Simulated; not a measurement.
# MoPd (P-6m2): further runs

The runs below take MoPd through single point, equation of state, with LDA.

All numbers are computed with an electronic-structure code; they aren't measurements. Logs are shortened: lines on timing, memory, paths and dates and some standing lists are left out, and cuts for length are marked.

**1. The structure**

Symmetry: P-6m2, No. 187, hexagonal system. The conventional cell has a = 2.794 Å, b = 2.794 Å, c = 4.566 Å, α = 90.00°, β = 90.00°, γ = 120.00°. Pd (site symmetry -6m2) is surrounded by 6 Pd at 2.79 Å and 6 Mo at 2.80 Å. Mo (site symmetry -6m2) has 6 Mo at 2.79 Å and 6 Pd at 2.80 Å as nearest neighbours.

The cell comes from a database or a generator and needn't be the stable form of this composition.

**2. Single point, LDA, 14.51 Å³/atom (volume scaled by 0.94)**

Input file input.yaml:

```yaml
crystal:
  lattice:
    - [2.7368617858, 0.0, 0.0]
    - [-1.3684308929, 2.3701918332, 0.0]
    - [0.0, 0.0, 4.4731535988]
  atoms:
    - { symbol: Pd, position: [0.3333333333, 0.6666666667, 0.0] }
    - { symbol: Mo, position: [0.6666666667, 0.3333333333, 0.5] }
kpoints:
  mp_grid: { grid: [11, 11, 6] }
scf:
  occupations: { method: fermi_dirac, width: 0.05 }
hamiltonian:
  xc: lda
  pseudopotentials: { kind: all_electron, lapw: { basis_error: 0.001 } }
output:
  forces: true
  stress: true
  eigenvalues: true
```

Potentials or basis: all-electron LAPW, scalar-relativistic.

The run is started by

```bash
$ dft run input.yaml --threads 1 --pin off --max-ram 3072MiB --backend cpu --events-out ev --progress --plain --runs-dir out
```

The log of the run:

```text
Warning: RAYON_NUM_THREADS=1 ignored (pool sized by the plan → 1); use --threads N
LAPW: plane waves up to 8.413 Å⁻¹, error target 1.0e-3 eV per atom; small_component_spin mean_spin; Mo in spheres of 1.368 Å, 30 of its electrons in bands, Dirac shells []; Pd in spheres of 1.368 Å, 28 of its electrons in bands, Dirac shells [] (how accurate: hamiltonian.pseudopotentials.lapw.basis_error, Limitations)
Engine: dft, aarch64-unknown-linux-gnu
Pseudopotentials: kind: all_electron
Pseudopotential: Pd, LAPW, valence charge 28, lapw/all_electron/scalar/gaussian/Pd, Koelling and Harmon's equation, gaussian nucleus
Pseudopotential: Mo, LAPW, valence charge 30, lapw/all_electron/scalar/gaussian/Mo, Koelling and Harmon's equation, gaussian nucleus
Functional definition: SPW92
  exchange = slater_x
  correlation = pw_c
Crystal: 2 atoms, lattice volume = 29.017 Å³
Basis set: ecut = 269.6530135768257 eV, 299 PW (Γ), exchange–correlation at level 2
Bands: 35, of which v1, the nominal top of the filled ones, is band 29 counted from 1 (28 counted from 0)
Symmetry: 12 space group operations
Space group: P-6m2 (ITA 187), of the structure as read, at distance tolerance 3.1e-5 Å
k-points: 64 of 726 (time reversal used)
Non-local potential: Pd, projectors of the file, none
Non-local potential: Mo, projectors of the file, none
Initial density: superposition of atomic densities (chi_scale 0.1, normalization cell, long waves kept (reshape's long-wave potential 0.00 eV rms))
Initial wavefunctions: plane waves of lowest kinetic energy (no species holds an atomic orbital)
Functional: x = slater, c = lda
iter 1 solved again at ethr=3.18e-2 eV; its pass at ethr=1.00e-1 eV (dr2=1.85e1 eV) is discarded
SCF iter   1: F=—  HF=-247247.945442 eV  |F-HF|=—  |Δ(HF+E_count)|=         —  Δρ=1.40e-1  dr2=1.85e1  ethr=3.18e-2  ⟨swp⟩=2.0  Hψ=13108  notcnv=0
preconditioner: auto → Kerker (q_TF=auto, 3.062 Å⁻¹)  [metal: Δε(μ)=0.065 eV  Ē_g=8.734 eV  σ=0.050 eV  W_gap=0.31  n_scr=22 (ndim 8)  ℏωp=27.6 eV  f_vac=0.000  D(μ)=1.47/eV (n_scr^D=22)]
SCF iter   2: F=—  HF=-247252.107942 eV  |F-HF|=—  |Δ(HF+E_count)|=    4.16e0  Δρ=1.12e-1  dr2=9.62e0  ethr=3.18e-2  ⟨swp⟩=2.4  Hψ=6131  notcnv=0
SCF iter   3: F=—  HF=-247244.256901 eV  |F-HF|=—  |Δ(HF+E_count)|=    7.85e0  Δρ=4.76e-2  dr2=1.26e0  ethr=1.66e-2  ⟨swp⟩=2.0  Hψ=6080  notcnv=0
SCF iter   4: F=—  HF=-247243.940698 eV  |F-HF|=—  |Δ(HF+E_count)|=   3.16e-1  Δρ=5.93e-2  dr2=3.61e0  ethr=2.17e-3  ⟨swp⟩=2.8  Hψ=6608  notcnv=0
SCF iter   5: F=—  HF=-247243.634731 eV  |F-HF|=—  |Δ(HF+E_count)|=   3.06e-1  Δρ=3.71e-2  dr2=1.38e0  ethr=2.17e-3  ⟨swp⟩=2.0  Hψ=6062  notcnv=0
SCF iter   6: F=—  HF=-247243.476950 eV  |F-HF|=—  |Δ(HF+E_count)|=         —  Δρ=2.08e-2  dr2=4.37e-1  ethr=2.17e-3  ⟨swp⟩=2.0  Hψ=5894  notcnv=0
the basis was enlarged: its passes take 389.2 KiB over the memory plan, 1 of 1 planned eigensolver slots
iter 7 solved again at ethr=5.08e-5 eV; its pass at ethr=7.54e-4 eV (dr2=2.95e-2 eV) is discarded
SCF iter   7: F=—  HF=-247243.405233 eV  |F-HF|=—  |Δ(HF+E_count)|=   7.17e-2  Δρ=5.35e-3  dr2=2.94e-2  ethr=5.08e-5  ⟨swp⟩=2.0  Hψ=11212  notcnv=0
SCF iter   8: F=—  HF=-247243.400533 eV  |F-HF|=—  |Δ(HF+E_count)|=   4.70e-3  Δρ=1.51e-3  dr2=1.81e-3  ethr=5.08e-5  ⟨swp⟩=2.0  Hψ=6565  notcnv=0
SCF iter   9: F=—  HF=-247243.400280 eV  |F-HF|=—  |Δ(HF+E_count)|=   2.53e-4  Δρ=6.27e-4  dr2=2.37e-4  ethr=3.11e-6  ⟨swp⟩=2.0  Hψ=6565  notcnv=0
SCF iter  10: F=—  HF=-247243.400241 eV  |F-HF|=—  |Δ(HF+E_count)|=   3.91e-5  Δρ=1.04e-4  dr2=4.27e-6  ethr=4.08e-7  ⟨swp⟩=2.0  Hψ=6564  notcnv=0
SCF iter  11: F=—  HF=-247243.400240 eV  |F-HF|=—  |Δ(HF+E_count)|=   7.58e-7  Δρ=1.28e-4  dr2=1.47e-5  ethr=7.37e-9  ⟨swp⟩=2.0  Hψ=6564  notcnv=0
SCF iter  12: F=—  HF=-247243.400238 eV  |F-HF|=—  |Δ(HF+E_count)|=   2.45e-6  Δρ=3.94e-5  dr2=1.35e-6  ethr=7.37e-9  ⟨swp⟩=2.0  Hψ=6564  notcnv=0
SCF iter  13: F=—  HF=-247243.400237 eV  |F-HF|=—  |Δ(HF+E_count)|=   2.04e-7  Δρ=1.29e-5  dr2=1.14e-7  ethr=2.33e-9  ⟨swp⟩=2.0  Hψ=6564  notcnv=0
SCF iter  14: F=-247243.400237 eV  HF=-247243.400237 eV  |F-HF|=3.10e-8  |Δ(HF+E_count)|=   1.70e-8  Δρ=3.65e-6  dr2=1.17e-8  ethr=1.96e-10  ⟨swp⟩=2.0  Hψ=6564  notcnv=0
SCF 1 converged in 14 iterations: F = -247243.400237 eV  dr2 = 1.17e-8
SCF converged after 14 iterations
Free energy (F): -247243.400237 eV
Harris-Foulkes:  -247243.400237 eV  (|F-HF|=3.10e-8)
Internal energy: -247243.390135 eV  (E = F + TS)
E sigma→0 (E₀):  -247243.395186 eV
Entropy (-TS):   -0.010102 eV (-5.051 meV/atom)
Fermi energy:    23.767515 eV
--- Per-component energies (eV) ---
  E_band       = -7163.934015
  E_kinetic    = 257150.673231
  E_xc         = -7050.092954
  E_electrostatic = -497343.970412  (all electrons and nuclei)
  E_smearing   = -0.010102  (= −TS)
  E_closure    = 0.000000  (closes the sum)
  E_atoms      = -247226.128312  (free atoms, spherical and without spin; not in F)
  Σ components = -247243.400237   (vs F -247243.400237, Δ=0.00e0)
  Basis errors (estimates in eV, not in F): energy 1.5e-4 per atom: plane waves 1.2e-4 (8.6e-5 summed), levels above the bands 9.1e-97, relativity 5.8e-9, radial functions 3.2e-5, core shells 1.5e-7; eigenvalues (radial functions only) 2.1e-6; not estimated: angular momenta, meshes, grids; target (lapw.basis_error) 1.0e-3; muffin-tin radii Mo 1.368 Å, Pd 1.368 Å
--- Forces (eV/Å), atoms counted from 1 ---
  atom   1  Pd     0.00000000     0.00000000     0.00000000
  atom   2  Mo     0.00000000    -0.00000000     0.00000000
  max |Σ_I F_I| component: 6.48e-17 eV/Å
--- Stress (GPa, compression-positive) ---
       -1.197502       0.000000       0.000000
        0.000000      -1.197502       0.000000
        0.000000       0.000000      -1.630920
  P = ⅓ Tr σ = -1.3420 GPa (-13.420 kbar)
--- Band table (eV; the first three rows and the last of 64) ---
  k-point 0: bands = ["-351.4177", "-351.3854", "-351.3854", "-301.8478", "-301.8046", "-301.8046", "-301.6990", "-301.6990", "-193.9712", "-193.9712", "-193.9624", "-193.9383", "-193.9383", "-61.1489", "-37.1629", "-27.1277", "-26.6746", "-26.6746", "-11.3839", "-10.5057", "-10.5057", "15.9012", "17.7221", "20.2740", "20.2740", "21.0958", "21.3843", "21.3843", "23.0925", "23.0925", "24.5192", "26.1640", "26.1640", "33.0586", "37.7443"]
  k-point 1: bands = ["-351.4177", "-351.3854", "-351.3854", "-301.8478", "-301.8046", "-301.8046", "-301.6990", "-301.6990", "-193.9712", "-193.9712", "-193.9624", "-193.9383", "-193.9383", "-61.1488", "-37.1636", "-27.1251", "-26.6746", "-26.6746", "-11.3924", "-10.5059", "-10.5059", "16.1797", "17.8040", "20.2391", "20.2391", "20.9367", "21.3286", "21.3286", "23.2287", "23.2287", "23.7153", "26.1696", "26.1696", "34.1217", "37.4646"]
  k-point 2: bands = ["-351.4177", "-351.3854", "-351.3854", "-301.8478", "-301.8046", "-301.8046", "-301.6990", "-301.6990", "-193.9712", "-193.9712", "-193.9624", "-193.9383", "-193.9383", "-61.1488", "-37.1649", "-27.1197", "-26.6746", "-26.6746", "-11.4096", "-10.5061", "-10.5061", "16.8835", "18.0151", "20.1845", "20.1845", "20.4663", "21.2041", "21.2041", "22.3232", "23.5259", "23.5259", "26.1492", "26.1492", "36.0968", "37.3224"]
  k-point 63: bands = ["-351.4177", "-351.3854", "-351.3854", "-301.8478", "-301.8046", "-301.8046", "-301.6990", "-301.6990", "-193.9712", "-193.9712", "-193.9624", "-193.9383", "-193.9383", "-61.1047", "-36.9172", "-27.0733", "-26.9432", "-26.8776", "-11.5683", "-11.3104", "-11.1596", "18.7160", "18.8849", "19.4211", "19.5620", "20.3258", "21.9353", "22.6162", "23.4613", "24.0625", "26.0611", "29.7914", "32.5636", "33.1574", "34.6259"]
```

Wall time 46 s (1 thread of Arm Neoverse V2, shared host); peak memory 0.37 GiB.

Results:

| Quantity | Value |
| --- | --- |
| Free energy | -247243.4002 eV |
| Pressure | -1.3 GPa |
| Band gap on the k mesh | none (metal or under the smearing width) |

**3. Single point, LDA, 14.82 Å³/atom (volume scaled by 0.96)**

Changes to input.yaml since step 2:

```diff
@@ -2,5 +2,5 @@
   lattice:
-    - [2.7368617858, 0.0, 0.0]
-    - [-1.3684308929, 2.3701918332, 0.0]
-    - [0.0, 0.0, 4.4731535988]
+    - [2.7561360954, 0.0, 0.0]
+    - [-1.3780680477, 2.3868838749, 0.0]
+    - [0.0, 0.0, 4.5046557184]
   atoms:
```

Potentials or basis: all-electron LAPW, scalar-relativistic.

The run is started by

```bash
$ dft run input.yaml --threads 1 --pin off --max-ram 3072MiB --backend cpu --events-out ev --progress --plain --runs-dir out
```

Wall time 46 s (1 thread of Arm Neoverse V2, shared host); peak memory 0.37 GiB.

It converged, with:

```yaml
Free_energy: -247243.3846 eV
Pressure: -6.6 GPa
Band_gap_on_the_k_mesh: none (metal or under the smearing width)
```

**4. Single point, LDA, 15.13 Å³/atom (volume scaled by 0.98)**

Changes to input.yaml since step 3:

```diff
@@ -2,5 +2,5 @@
   lattice:
-    - [2.7561360954, 0.0, 0.0]
-    - [-1.3780680477, 2.3868838749, 0.0]
-    - [0.0, 0.0, 4.5046557184]
+    - [2.7751445312, 0.0, 0.0]
+    - [-1.3875722656, 2.4033456632, 0.0]
+    - [0.0, 0.0, 4.5357232913]
   atoms:
```

The run is started by

```bash
$ dft run input.yaml --threads 1 --pin off --max-ram 3072MiB --backend cpu --events-out ev --progress --plain --runs-dir out
```

Wall time 46 s (1 thread of Arm Neoverse V2, shared host); peak memory 0.37 GiB.

It converged, with:

- Free energy: -247243.3499 eV
- Pressure: -11.3 GPa
- Band gap on the k mesh: none (metal or under the smearing width)

**5. Single point, LDA, 15.43 Å³/atom**

Changes to input.yaml since step 4:

```diff
@@ -2,5 +2,5 @@
   lattice:
-    - [2.7751445312, 0.0, 0.0]
-    - [-1.3875722656, 2.4033456632, 0.0]
-    - [0.0, 0.0, 4.5357232913]
+    - [2.7938960766, 0.0, 0.0]
+    - [-1.3969480383, 2.4195849779, 0.0]
+    - [0.0, 0.0, 4.566371]
   atoms:
```

The run is started by

```bash
$ dft run input.yaml --threads 1 --pin off --max-ram 3072MiB --backend cpu --events-out ev --progress --plain --runs-dir out
```

Wall time 45 s (1 thread of Arm Neoverse V2, shared host); peak memory 0.37 GiB.

It converged, with:

```yaml
Free_energy: -247243.2982 eV
Pressure: -15.4 GPa
Band_gap_on_the_k_mesh: none (metal or under the smearing width)
```

**6. Single point, LDA, 15.74 Å³/atom (volume scaled by 1.02)**

Changes to input.yaml since step 5:

```diff
@@ -2,5 +2,5 @@
   lattice:
-    - [2.7938960766, 0.0, 0.0]
-    - [-1.3969480383, 2.4195849779, 0.0]
-    - [0.0, 0.0, 4.566371]
+    - [2.8123992389, 0.0, 0.0]
+    - [-1.4061996194, 2.4356091865, 0.0]
+    - [0.0, 0.0, 4.5966127489]
   atoms:
```

Potentials or basis: all-electron LAPW, scalar-relativistic.

The run is started by

```bash
$ dft run input.yaml --threads 1 --pin off --max-ram 3072MiB --backend cpu --events-out ev --progress --plain --runs-dir out
```

Wall time 46 s (1 thread of Arm Neoverse V2, shared host); peak memory 0.37 GiB.

It converged, with:

- Free energy: -247243.2316 eV
- Pressure: -19.1 GPa
- Band gap on the k mesh: none (metal or under the smearing width)

**7. Single point, LDA, 16.05 Å³/atom (volume scaled by 1.04)**

Changes to input.yaml since step 6:

```diff
@@ -2,5 +2,5 @@
   lattice:
-    - [2.8123992389, 0.0, 0.0]
-    - [-1.4061996194, 2.4356091865, 0.0]
-    - [0.0, 0.0, 4.5966127489]
+    - [2.8306620833, 0.0, 0.0]
+    - [-1.4153310417, 2.4514252737, 0.0]
+    - [0.0, 0.0, 4.62646172]
   atoms:
```

The run is started by

```bash
$ dft run input.yaml --threads 1 --pin off --max-ram 3072MiB --backend cpu --events-out ev --progress --plain --runs-dir out
```

It took 45 s on 1 thread of Arm Neoverse V2, shared host; peak memory 0.37 GiB.

Results (log left out):

```yaml
Free_energy: -247243.1518 eV
Pressure: -22.3 GPa
Band_gap_on_the_k_mesh: none (metal or under the smearing width)
```

**8. Single point, LDA, 16.36 Å³/atom (volume scaled by 1.06)**

Changes to input.yaml since step 7:

```diff
@@ -2,5 +2,5 @@
   lattice:
-    - [2.8306620833, 0.0, 0.0]
-    - [-1.4153310417, 2.4514252737, 0.0]
-    - [0.0, 0.0, 4.62646172]
+    - [2.8486922642, 0.0, 0.0]
+    - [-1.4243461321, 2.4670398684, 0.0]
+    - [0.0, 0.0, 4.6559304235]
   atoms:
```

The run is started by

```bash
$ dft run input.yaml --threads 1 --pin off --max-ram 3072MiB --backend cpu --events-out ev --progress --plain --runs-dir out
```

Wall time 40 s (1 thread of Arm Neoverse V2, shared host); peak memory 0.36 GiB.

The run converged. Its results:

```yaml
Free_energy: -247243.0604 eV
Pressure: -25.1 GPa
Band_gap_on_the_k_mesh: none (metal or under the smearing width)
```

**9. Equation of state, LDA**

Potentials or basis: all-electron LAPW, scalar-relativistic.

No new run: the results of the series are fitted here.

What came out:

```
Equilibrium volume                        : 14.44 Å³/atom (rough: see the caveat)
Bulk modulus at fixed shape and positions : 271 GPa (rough)
```

Energy against volume, from the lowest point:
| volume (Å³/atom) | energy (meV/atom) |
| --- | --- |
| 14.508 | 0.00 |
| 14.817 | 7.80 |
| 15.126 | 25.16 |
| 15.434 | 51.00 |
| 15.743 | 84.30 |
| 16.052 | 124.21 |
| 16.361 | 169.92 |

Caveat: the minimum lies near or beyond the end of the volumes run; the cell was scaled at fixed shape and fractional positions, which overstates the stiffness of a crystal with free parameters, most of all of layers and chains.
